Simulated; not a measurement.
# GeH2 (triplet): one geometry, many settings

Aim: run GeH2 (triplet) at one geometry under a spread of methods and options, and see what each costs and gives.

Method: the settings change from run to run; program: unnamed code, Gaussian basis.

15 further runs of the same task are left out: 1 for a mislabelled method, 5 that didn't finish, 9 set aside as unsound or not needed.

## 1. The system

The geometry is a PBE0/def2-TZVP stationary point (not a proven minimum) of the parent state, kept for this charge and spin. No spin-orbit coupling is included. The filled d shell of Ge may be among the frozen orbitals whatever the setting's name suggests; the logs give the count.

3 atoms, charge 0, spin multiplicity 3.

Atoms are counted from 1 here; the program's logs count them from 0.

Bond lengths: Ge1–H2 1.594 Å, Ge1–H3 1.594 Å. Angles: H2–Ge1–H3 90.6°.

## 2. BCCD on ROHF/cc-pVDZ

File in.yaml:

```yaml
crystal:
  periodic: [false, false, false]
  atoms:
    - {symbol: Ge, position_ang: [0.000000, -0.030265, 0.000000]}
    - {symbol: H, position_ang: [0.000000, 1.090584, -1.133489]}
    - {symbol: H, position_ang: [0.000000, 1.090579, 1.133493]}
basis:
  gaussian: {orbitals: cc-pVDZ}
magnetization: {spin_polarized: false, initial_magnetization: 2}
correlation: {method: bccd, electrons: outside_noble_gas, diis_vectors: 4}
```

Launch:

```
> dft run in.yaml --threads 1 --pin off --events-out ev --progress --plain --max-ram 2393MiB
```

What it wrote:

```text
Functional definition: HF
  name "HF"
  cite "Fock, Z. Phys. 61, 126 (1930) doi:10.1007/BF01340294"
  parent pbe
  exchange = exact_x
  correlation = 0
415 factors; integrals over basis functions are off by at most 1.1e-3 eV
mean field evaluation 1: about -56501.3701 eV, gradient 7.1e0 eV
mean field evaluation 2: about -56501.3714 eV, gradient 7.1e0 eV
mean field evaluation 4: about -56501.9542 eV, gradient 9.5e-1 eV
mean field evaluation 8: about -56501.9671 eV, gradient 1.5e-3 eV
mean field evaluation 16: about -56501.9671 eV, gradient 2.6e-6 eV
mean field evaluation 32: about -56498.9166 eV, gradient 5.8e-2 eV
mean field -56501.96714551 eV, -2076.4089941885 hartree, gradient 2.6e-6 eV, S^2 2.000000; 1 other end points of the search recorded, 0 dependent functions left out
determinant -56501.96714551 eV, -2076.4089941885 hartree, with singles and doubles -56504.53460127 eV, -2076.5033464475 hartree
determinant -56498.91545917 eV, -2076.2968467841 hartree, with singles and doubles -56501.96968138 eV, -2076.4090873803 hartree
14 core orbitals not correlated: weight in the atoms' cores, before any rotation towards them, 1.000 or more for the frozen orbitals, at most 0.000 for the correlated occupied ones
reference -56501.96714551 eV, -2076.4089941885 hartree; 4, 2 occupied and 19, 21 virtual orbitals, 415 factors
second order -1.94062240 eV of doubles, -0.03065502 eV of singles
cycle   1  -2.56651202 eV  change    9.4e-4 eV  update   4.2e-3
cycle   2  -2.56573370 eV  change    7.8e-4 eV  update   8.3e-4
cycle   3  -2.56556894 eV  change    1.6e-4 eV  update   4.1e-4
cycle   4  -2.56564556 eV  change   -7.7e-5 eV  update   1.9e-4
cycle   5  -2.56566067 eV  change   -1.5e-5 eV  update   5.7e-5
cycle   6  -2.56566563 eV  change   -5.0e-6 eV  update   1.2e-5
cycle   7  -2.56566890 eV  change   -3.3e-6 eV  update   3.4e-6
Total energy: -56504.53281441 eV, -2076.5032807816 hartree
```

Wall time 0.78 s (1 thread of Arm Neoverse V2, shared host).

From the report: correlation -2.5657 eV; largest double amplitude 0.05.

## 3. MRCISD+Q(6,4)/def2-mTZVP

in.yaml: that of step 2 with these lines changed.

```diff
@@ -7,4 +7,6 @@
 basis:
-  gaussian: {orbitals: cc-pVDZ}
+  gaussian: {orbitals: def2-mTZVP}
 magnetization: {spin_polarized: false, initial_magnetization: 2}
-correlation: {method: bccd, electrons: outside_noble_gas, diis_vectors: 4}
+hamiltonian: {pseudopotentials: {relativity: none}}
+correlation: {method: fic_mrcisd_q, electrons: outside_noble_gas, active_space: {window: {electrons: 6, orbitals: 4}}}
+scf: {lower_state_search: light}
```

The command is unchanged.

What it wrote, shortened:

```text
Functional definition: HF
  name "HF"
  cite "Fock, Z. Phys. 61, 126 (1930) doi:10.1007/BF01340294"
  parent pbe
[...]
412 factors; integrals over basis functions are off by at most 4.3e-4 eV
[...]
mean field -56502.66901381 eV, -2076.4347873731 hartree, gradient 1.2e-6 eV, S^2 2.000000; 0 other end points of the search recorded, 0 dependent functions left out
reference -56502.66901381 eV, -2076.4347873731 hartree; 18, 16 occupied and 24, 26 virtual orbitals, 412 factors
state -56502.66901381 eV, -2076.4347873731 hartree
contracted CI cycle   1: correlation 0.00000000 eV, 0.0000000000 hartree, residual 1.02e1 eV
contracted CI cycle   2: correlation -2.02613130 eV, -0.0744589519 hartree, residual 2.34e0 eV
contracted CI cycle   3: correlation -2.14121052 eV, -0.0786880351 hartree, residual 6.02e-1 eV
contracted CI cycle   4: correlation -2.14953993 eV, -0.0789941353 hartree, residual 1.58e-1 eV
contracted CI cycle   5: correlation -2.14998598 eV, -0.0790105275 hartree, residual 3.78e-2 eV
contracted CI cycle   6: correlation -2.15001526 eV, -0.0790116035 hartree, residual 9.14e-3 eV
contracted CI cycle   7: correlation -2.15001699 eV, -0.0790116669 hartree, residual 2.41e-3 eV
contracted CI cycle   8: correlation -2.15001710 eV, -0.0790116712 hartree, residual 7.23e-4 eV
state -56502.66901381 eV, -2076.4347873731 hartree; corrected -56504.94922779 eV, -2076.5185836912 hartree
Total energy: -56504.94922779 eV, -2076.5185836912 hartree
```

Run time: 0.6 s. Hardware: 1 thread of Arm Neoverse V2, shared host.

From the report: 4 determinants; active occupations 2.00, 2.00, 1.00, 1.00.

## 4. HF/cc-pVDZ

File in.yaml:

```yaml
crystal:
  periodic: [false, false, false]
  atoms:
    - {symbol: Ge, position_ang: [0.000000, -0.030265, 0.000000]}
    - {symbol: H, position_ang: [0.000000, 1.090584, -1.133489]}
    - {symbol: H, position_ang: [0.000000, 1.090579, 1.133493]}
basis:
  gaussian: {orbitals: cc-pVDZ}
magnetization: {spin_polarized: true, initial_magnetization: 2}
hamiltonian: {xc: hf}
accuracy: high
output: {orbitals: {seedname: orbitals}}
```

The command is unchanged.

What it wrote:

```text
Functional definition: HF
  name "HF"
  cite "Fock, Z. Phys. 61, 126 (1930) doi:10.1007/BF01340294"
  parent pbe
  exchange = exact_x
  correlation = 0
732 factors; integrals over basis functions are off by at most 4.4e-9 eV
mean field evaluation 1: about -56501.4208 eV, gradient 6.3e0 eV
mean field evaluation 2: about -56501.4276 eV, gradient 6.3e0 eV
mean field evaluation 4: about -56502.0052 eV, gradient 8.1e-1 eV
mean field evaluation 8: about -56502.0244 eV, gradient 1.1e-3 eV
mean field -56502.02467775 eV, -2076.4111084595 hartree, gradient 6.8e-8 eV, S^2 2.004482; 0 other end points of the search recorded, 0 dependent functions left out
reference -56502.02467775 eV, -2076.4111084595 hartree; 18, 16 occupied and 19, 21 virtual orbitals, 732 factors
Total energy: -56502.02467775 eV, -2076.4111084595 hartree
```

Run time: 0.63 s. Hardware: 1 thread of Arm Neoverse V2, shared host.

From the report: ⟨S²⟩ of the determinant 2.004 (pure triplet: 2.00).

## 5. MRCISD+Q(2,4)/STO-3G

File in.yaml:

```yaml
crystal:
  periodic: [false, false, false]
  atoms:
    - {symbol: Ge, position_ang: [0.000000, -0.030265, 0.000000]}
    - {symbol: H, position_ang: [0.000000, 1.090584, -1.133489]}
    - {symbol: H, position_ang: [0.000000, 1.090579, 1.133493]}
basis:
  gaussian: {orbitals: STO-3G}
magnetization: {spin_polarized: false, initial_magnetization: 2}
correlation: {method: fic_mrcisd_q, electrons: all, active_space: {window: {electrons: 2, orbitals: 4}, states: [{multiplicity: 3, weights: [1, 1]}], root: 0}}
```

The command is unchanged.

What it wrote, shortened:

```text
Functional definition: HF
  name "HF"
  cite "Fock, Z. Phys. 61, 126 (1930) doi:10.1007/BF01340294"
  parent pbe
[...]
227 factors; integrals over basis functions are off by at most 3.6e-8 eV
[...]
mean field -55859.14951045 eV, -2052.7858818178 hartree, gradient 2.5e-6 eV, S^2 2.000000; 0 other end points of the search recorded, 0 dependent functions left out
reference -55859.14951045 eV, -2052.7858818178 hartree; 18, 16 occupied and 2, 4 virtual orbitals, 227 factors
state -55859.10217018 eV, -2052.7841420947 hartree
state -55851.39557629 eV, -2052.5009299931 hartree
contracted CI cycle   1: correlation 0.00000000 eV, 0.0000000000 hartree, residual 6.29e0 eV
contracted CI cycle   2: correlation -1.11671996 eV, -0.0410387017 hartree, residual 2.09e0 eV
contracted CI cycle   3: correlation -1.19022349 eV, -0.0437399066 hartree, residual 6.14e-1 eV
[...]
contracted CI cycle  20: correlation -1.55331091 eV, -0.0570831230 hartree, residual 3.04e-3 eV
contracted CI cycle  21: correlation -1.55331110 eV, -0.0570831300 hartree, residual 2.33e-3 eV
contracted CI cycle  22: correlation -1.55331117 eV, -0.0570831326 hartree, residual 1.21e-3 eV
contracted CI cycle  23: correlation -1.55331120 eV, -0.0570831338 hartree, residual 9.05e-4 eV
contracted CI cycle  24: correlation -1.55331122 eV, -0.0570831345 hartree, residual 8.82e-4 eV
contracted CI cycle  25: correlation -1.55331132 eV, -0.0570831380 hartree, residual 3.81e-3 eV
contracted CI cycle  26: correlation -1.55331114 eV, -0.0570831315 hartree, residual 1.94e-3 eV
contracted CI cycle  27: correlation -1.55331117 eV, -0.0570831324 hartree, residual 4.97e-4 eV
contracted CI cycle  28: correlation -1.55331117 eV, -0.0570831326 hartree, residual 2.56e-4 eV
state -55851.39557629 eV, -2052.5009299931 hartree; corrected -55853.60721730 eV, -2052.5822063012 hartree
Total energy: -55860.34771149 eV, -2052.8299148935 hartree
```

It took 0.42 s on 1 thread of Arm Neoverse V2, shared host.

From the report: 4 determinants; active occupations (of the averaged states) 1.00, 0.50, 0.50, 0.00.

## 6. MRCISD+Q(4,4)/STO-3G

in.yaml: that of step 5 with these lines changed.

```diff
@@ -9,2 +9,2 @@
 magnetization: {spin_polarized: false, initial_magnetization: 2}
-correlation: {method: fic_mrcisd_q, electrons: all, active_space: {window: {electrons: 2, orbitals: 4}, states: [{multiplicity: 3, weights: [1, 1]}], root: 0}}
+correlation: {method: fic_mrcisd_q, electrons: all, active_space: {window: {electrons: 4, orbitals: 4}}}
```

Launched as before.

What it wrote, shortened:

```text
Functional definition: HF
  name "HF"
  cite "Fock, Z. Phys. 61, 126 (1930) doi:10.1007/BF01340294"
  parent pbe
[...]
201 factors; integrals over basis functions are off by at most 7.0e-6 eV
[...]
mean field -55859.14948830 eV, -2052.7858810034 hartree, gradient 2.4e-6 eV, S^2 2.000000; 0 other end points of the search recorded, 0 dependent functions left out
reference -55859.14948830 eV, -2052.7858810034 hartree; 18, 16 occupied and 2, 4 virtual orbitals, 201 factors
state -55859.67221734 eV, -2052.8050909414 hartree
contracted CI cycle   1: correlation 0.00000000 eV, 0.0000000000 hartree, residual 4.82e0 eV
contracted CI cycle   2: correlation -0.61151248 eV, -0.0224726692 hartree, residual 1.82e0 eV
contracted CI cycle   3: correlation -0.65052102 eV, -0.0239062064 hartree, residual 5.10e-1 eV
contracted CI cycle   4: correlation -0.65426241 eV, -0.0240437000 hartree, residual 1.71e-1 eV
contracted CI cycle   5: correlation -0.65465171 eV, -0.0240580065 hartree, residual 6.38e-2 eV
contracted CI cycle   6: correlation -0.65471813 eV, -0.0240604474 hartree, residual 2.63e-2 eV
contracted CI cycle   7: correlation -0.65473258 eV, -0.0240609784 hartree, residual 1.44e-2 eV
contracted CI cycle   8: correlation -0.65473553 eV, -0.0240610870 hartree, residual 5.43e-3 eV
contracted CI cycle   9: correlation -0.65473597 eV, -0.0240611031 hartree, residual 1.96e-3 eV
state -55859.67221734 eV, -2052.8050909414 hartree; corrected -55860.34303046 eV, -2052.8297428690 hartree
Total energy: -55860.34303046 eV, -2052.8297428690 hartree
```

It took 0.42 s on 1 thread of Arm Neoverse V2, shared host.

From the report: 18 determinants; active occupations 1.96, 1.00, 1.00, 0.03.

## 7. CCSD(T) on UHF/cc-pVDZ

File in.yaml:

```yaml
crystal:
  periodic: [false, false, false]
  atoms:
    - {symbol: Ge, position_ang: [0.000000, -0.030265, 0.000000]}
    - {symbol: H, position_ang: [0.000000, 1.090584, -1.133489]}
    - {symbol: H, position_ang: [0.000000, 1.090579, 1.133493]}
basis:
  gaussian: {orbitals: cc-pVDZ}
magnetization: {spin_polarized: true, initial_magnetization: 2}
correlation: {method: ccsd_t, electrons: valence}
```

Launched as before.

What it wrote, shortened:

```text
Functional definition: HF
  name "HF"
  cite "Fock, Z. Phys. 61, 126 (1930) doi:10.1007/BF01340294"
  parent pbe
[...]
415 factors; integrals over basis functions are off by at most 1.1e-3 eV
[...]
mean field -56502.02462059 eV, -2076.4111063588 hartree, gradient 4.1e-6 eV, S^2 2.004482; 1 other end points of the search recorded, 0 dependent functions left out
determinant -56502.02462059 eV, -2076.4111063588 hartree, with singles and doubles -56505.01124815 eV, -2076.5208628973 hartree
determinant -56499.26693470 eV, -2076.3097632715 hartree, with singles and doubles -56502.46272098 eV, -2076.4272062512 hartree
9 core orbitals not correlated: weight in the atoms' cores, before any rotation towards them, 1.000 or more for the frozen orbitals, at most 0.000 for the correlated occupied ones
reference -56502.02462059 eV, -2076.4111063588 hartree; 9, 7 occupied and 19, 21 virtual orbitals, 415 factors
second order -2.39613048 eV of doubles, -0.00000000 eV of singles
cycle   1  -2.98671310 eV  change   -8.6e-5 eV  update   3.5e-4
[...]
cycle   6  -2.98685000 eV  change   -5.5e-6 eV  update   1.9e-6
perturbative correction -0.08031254 eV, -0.0029514315 hartree
Total energy: -56505.09178313 eV, -2076.5238225034 hartree
```

Wall time 1.2 s (1 thread of Arm Neoverse V2, shared host).

From the report: ⟨S²⟩ of the determinant 2.004 (pure triplet: 2.00); correlation -3.0672 eV; T1 0.011; largest double amplitude 0.05.

## 8. CCSD on ROHF/6-31G*

File in.yaml:

```yaml
crystal:
  periodic: [false, false, false]
  atoms:
    - {symbol: Ge, position_ang: [0.000000, -0.030265, 0.000000]}
    - {symbol: H, position_ang: [0.000000, 1.090584, -1.133489]}
    - {symbol: H, position_ang: [0.000000, 1.090579, 1.133493]}
basis:
  gaussian: {orbitals: "6-31G*"}
magnetization: {spin_polarized: false, initial_magnetization: 2}
correlation: {method: ccsd, electrons: outside_noble_gas}
accuracy: high
output: {forces: true}
```

Same command.

What it wrote, shortened:

```text
Functional definition: HF
  name "HF"
  cite "Fock, Z. Phys. 61, 126 (1930) doi:10.1007/BF01340294"
  parent pbe
[...]
643 factors; integrals over basis functions are off by at most 2.9e-9 eV
[...]
mean field -56494.93491094 eV, -2076.1505643348 hartree, gradient 5.9e-8 eV, S^2 2.000000; 1 other end points of the search recorded, 0 dependent functions left out
determinant -56494.93491094 eV, -2076.1505643348 hartree, with singles and doubles -56497.07854540 eV, -2076.2293414483 hartree
determinant -56491.82792986 eV, -2076.0363848862 hartree, with singles and doubles -56494.58459226 eV, -2076.1376903608 hartree
14 core orbitals not correlated: weight in the atoms' cores, before any rotation towards them, 1.000 or more for the frozen orbitals, at most 0.000 for the correlated occupied ones
reference -56494.93491094 eV, -2076.1505643348 hartree; 4, 2 occupied and 21, 23 virtual orbitals, 643 factors
second order -1.56654502 eV of doubles, -0.02947504 eV of singles
cycle   1  -2.14742236 eV  change   -6.2e-2 eV  update   1.4e-2
[...]
cycle  18  -2.15904371 eV  change   2.9e-11 eV  update  3.3e-10
[...]
Total energy: -56497.09395465 eV, -2076.2299077278 hartree
Atom 0 at     0.000000    -0.030265     0.000000 Å, force    -0.000000     1.786507     0.000004 eV/Å
Atom 1 at     0.000000     1.090584    -1.133489 Å, force    -0.000000    -0.893252    -0.577584 eV/Å
Atom 2 at     0.000000     1.090579     1.133493 Å, force     0.000000    -0.893255     0.577581 eV/Å
Dipole moment:    -0.000000    -0.090848    -0.000000 e Å
```

It took 1.8 s on 1 thread of Arm Neoverse V2, shared host.

From the report: correlation -2.1590 eV; T1 0.023; largest double amplitude 0.05.

## 9. MRCISD+Q(relaxed)(6,6)/cc-pVDZ

File in.yaml:

```yaml
crystal:
  periodic: [false, false, false]
  atoms:
    - {symbol: Ge, position_ang: [0.000000, -0.030265, 0.000000]}
    - {symbol: H, position_ang: [0.000000, 1.090584, -1.133489]}
    - {symbol: H, position_ang: [0.000000, 1.090579, 1.133493]}
basis:
  gaussian: {orbitals: cc-pVDZ}
magnetization: {spin_polarized: false, initial_magnetization: 2}
correlation: {method: fic_mrcisd_q_relaxed, electrons: outside_noble_gas, active_space: {window: {electrons: 6, orbitals: 6}}}
```

Launched as before.

What it wrote, shortened:

```text
Functional definition: HF
  name "HF"
  cite "Fock, Z. Phys. 61, 126 (1930) doi:10.1007/BF01340294"
  parent pbe
[...]
415 factors; integrals over basis functions are off by at most 1.1e-3 eV
[...]
mean field -56501.96714551 eV, -2076.4089941885 hartree, gradient 2.6e-6 eV, S^2 2.000000; 0 other end points of the search recorded, 0 dependent functions left out
reference -56501.96714551 eV, -2076.4089941885 hartree; 18, 16 occupied and 19, 21 virtual orbitals, 415 factors
state -56502.94672893 eV, -2076.4449932152 hartree
contracted CI cycle   1: correlation 0.00000000 eV, 0.0000000000 hartree, residual 8.98e0 eV
contracted CI cycle   2: correlation -1.53785027 eV, -0.0565149551 hartree, residual 1.90e0 eV
contracted CI cycle   3: correlation -1.60920880 eV, -0.0591373327 hartree, residual 5.59e-1 eV
contracted CI cycle   4: correlation -1.61547754 eV, -0.0593677044 hartree, residual 1.83e-1 eV
contracted CI cycle   5: correlation -1.61623742 eV, -0.0593956298 hartree, residual 6.49e-2 eV
contracted CI cycle   6: correlation -1.61633689 eV, -0.0593992851 hartree, residual 2.75e-2 eV
contracted CI cycle   7: correlation -1.61635518 eV, -0.0593999572 hartree, residual 1.25e-2 eV
contracted CI cycle   8: correlation -1.61635862 eV, -0.0594000838 hartree, residual 5.11e-3 eV
contracted CI cycle   9: correlation -1.61635918 eV, -0.0594001043 hartree, residual 1.93e-3 eV
contracted CI cycle  10: correlation -1.61635925 eV, -0.0594001070 hartree, residual 7.15e-4 eV
state -56502.94672893 eV, -2076.4449932152 hartree; corrected -56504.62567359 eV, -2076.5066932934 hartree
Total energy: -56504.62567359 eV, -2076.5066932934 hartree
```

It took 1 s on 1 thread of Arm Neoverse V2, shared host.

From the report: 104 determinants; active occupations 1.98, 1.96, 1.01, 1.00, 0.03, 0.03.

## 10. BCCD on ROHF/def2-TZVP

File in.yaml:

```yaml
crystal:
  periodic: [false, false, false]
  atoms:
    - {symbol: Ge, position_ang: [0.000000, -0.030265, 0.000000]}
    - {symbol: H, position_ang: [0.000000, 1.090584, -1.133489]}
    - {symbol: H, position_ang: [0.000000, 1.090579, 1.133493]}
basis:
  gaussian: {orbitals: def2-TZVP}
magnetization: {spin_polarized: false, initial_magnetization: 2}
correlation: {method: bccd, electrons: outside_noble_gas}
scf: {lower_state_search: off}
output: {forces: true}
```

The command is unchanged.

What it wrote, shortened:

```text
Functional definition: HF
  name "HF"
  cite "Fock, Z. Phys. 61, 126 (1930) doi:10.1007/BF01340294"
  parent pbe
[...]
423 factors; integrals over basis functions are off by at most 7.0e-4 eV
[...]
mean field -56502.84878921 eV, -2076.4413939972 hartree, gradient 1.2e-6 eV, S^2 2.000000; 0 other end points of the search recorded, 0 dependent functions left out
14 core orbitals not correlated: weight in the atoms' cores, before any rotation towards them, 1.000 or more for the frozen orbitals, at most 0.000 for the correlated occupied ones
reference -56502.84878921 eV, -2076.4413939972 hartree; 4, 2 occupied and 42, 44 virtual orbitals, 423 factors
second order -2.26165773 eV of doubles, -0.03344665 eV of singles
cycle   1  -2.71871093 eV  change   -4.2e-1 eV  update   5.6e-2
[...]
cycle  11  -2.89356605 eV  change    9.3e-7 eV  update   1.5e-6
[...]
Total energy: -56505.74235527 eV, -2076.5477305883 hartree
Atom 0 at     0.000000    -0.030265     0.000000 Å, force     0.000000     2.118730     0.000004 eV/Å
Atom 1 at     0.000000     1.090584    -1.133489 Å, force    -0.000000    -1.059364    -0.410146 eV/Å
Atom 2 at     0.000000     1.090579     1.133493 Å, force     0.000000    -1.059366     0.410142 eV/Å
Dipole moment:     0.000000    -0.124322    -0.000000 e Å
Checks for a lower state left out: starts, cluster_reference, orbital_swaps, neighbouring_geometries, increment
```

Wall time 2.4 s (1 thread of Arm Neoverse V2, shared host).

From the report: correlation -2.8936 eV; largest double amplitude 0.05.

## 11. All runs side by side

Where basis and cores are those of an earlier FCI/cc-pVDZ run (-56504.6069 eV), and the state is the same kind, the miss against it is given.

| level | correlated | functions | energy (eV) | from FCI (meV) | time |
| --- | --- | --- | --- | --- | --- |
| BCCD on ROHF/cc-pVDZ | outside noble gas | 37 | -56504.5328 | 74.1 | 0.78 s |
| MRCISD+Q(6,4)/def2-mTZVP | outside noble gas | 42 | -56504.9492 |  | 0.6 s |
| HF/cc-pVDZ |  | 37 | -56502.0247 | 2582.3 | 0.63 s |
| MRCISD+Q(2,4)/STO-3G (lowest root of an average) | all | 20 | -55860.3477 |  | 0.42 s |
| MRCISD+Q(4,4)/STO-3G | all | 20 | -55860.3430 |  | 0.42 s |
| CCSD(T) on UHF/cc-pVDZ | valence | 37 | -56505.0918 |  | 1.2 s |
| CCSD on ROHF/6-31G* | outside noble gas | 39 | -56497.0940 |  | 1.8 s |
| MRCISD+Q(relaxed)(6,6)/cc-pVDZ | outside noble gas | 37 | -56504.6257 | -18.7 | 1 s |
| BCCD on ROHF/def2-TZVP | outside noble gas | 60 | -56505.7424 |  | 2.4 s |

## 12. Results

| quantity | value |
| --- | --- |
| runs | 9 |
| quickest | MRCISD+Q(2,4)/STO-3G (lowest root of an average), 0.42 s |
| slowest | BCCD on ROHF/def2-TZVP, 2.4 s |

In words: Total energies in different bases, with other cores or another treatment of relativity can't be set against each other. BCCD on ROHF/def2-TZVP took 6 times as long as MRCISD+Q(2,4)/STO-3G (lowest root of an average); the jobs differ in more than the method. Among the correlated runs with a miss given, it spans -19 to +74 meV. Hartree-Fock, CASSCF and CASCI lack dynamic correlation by design.
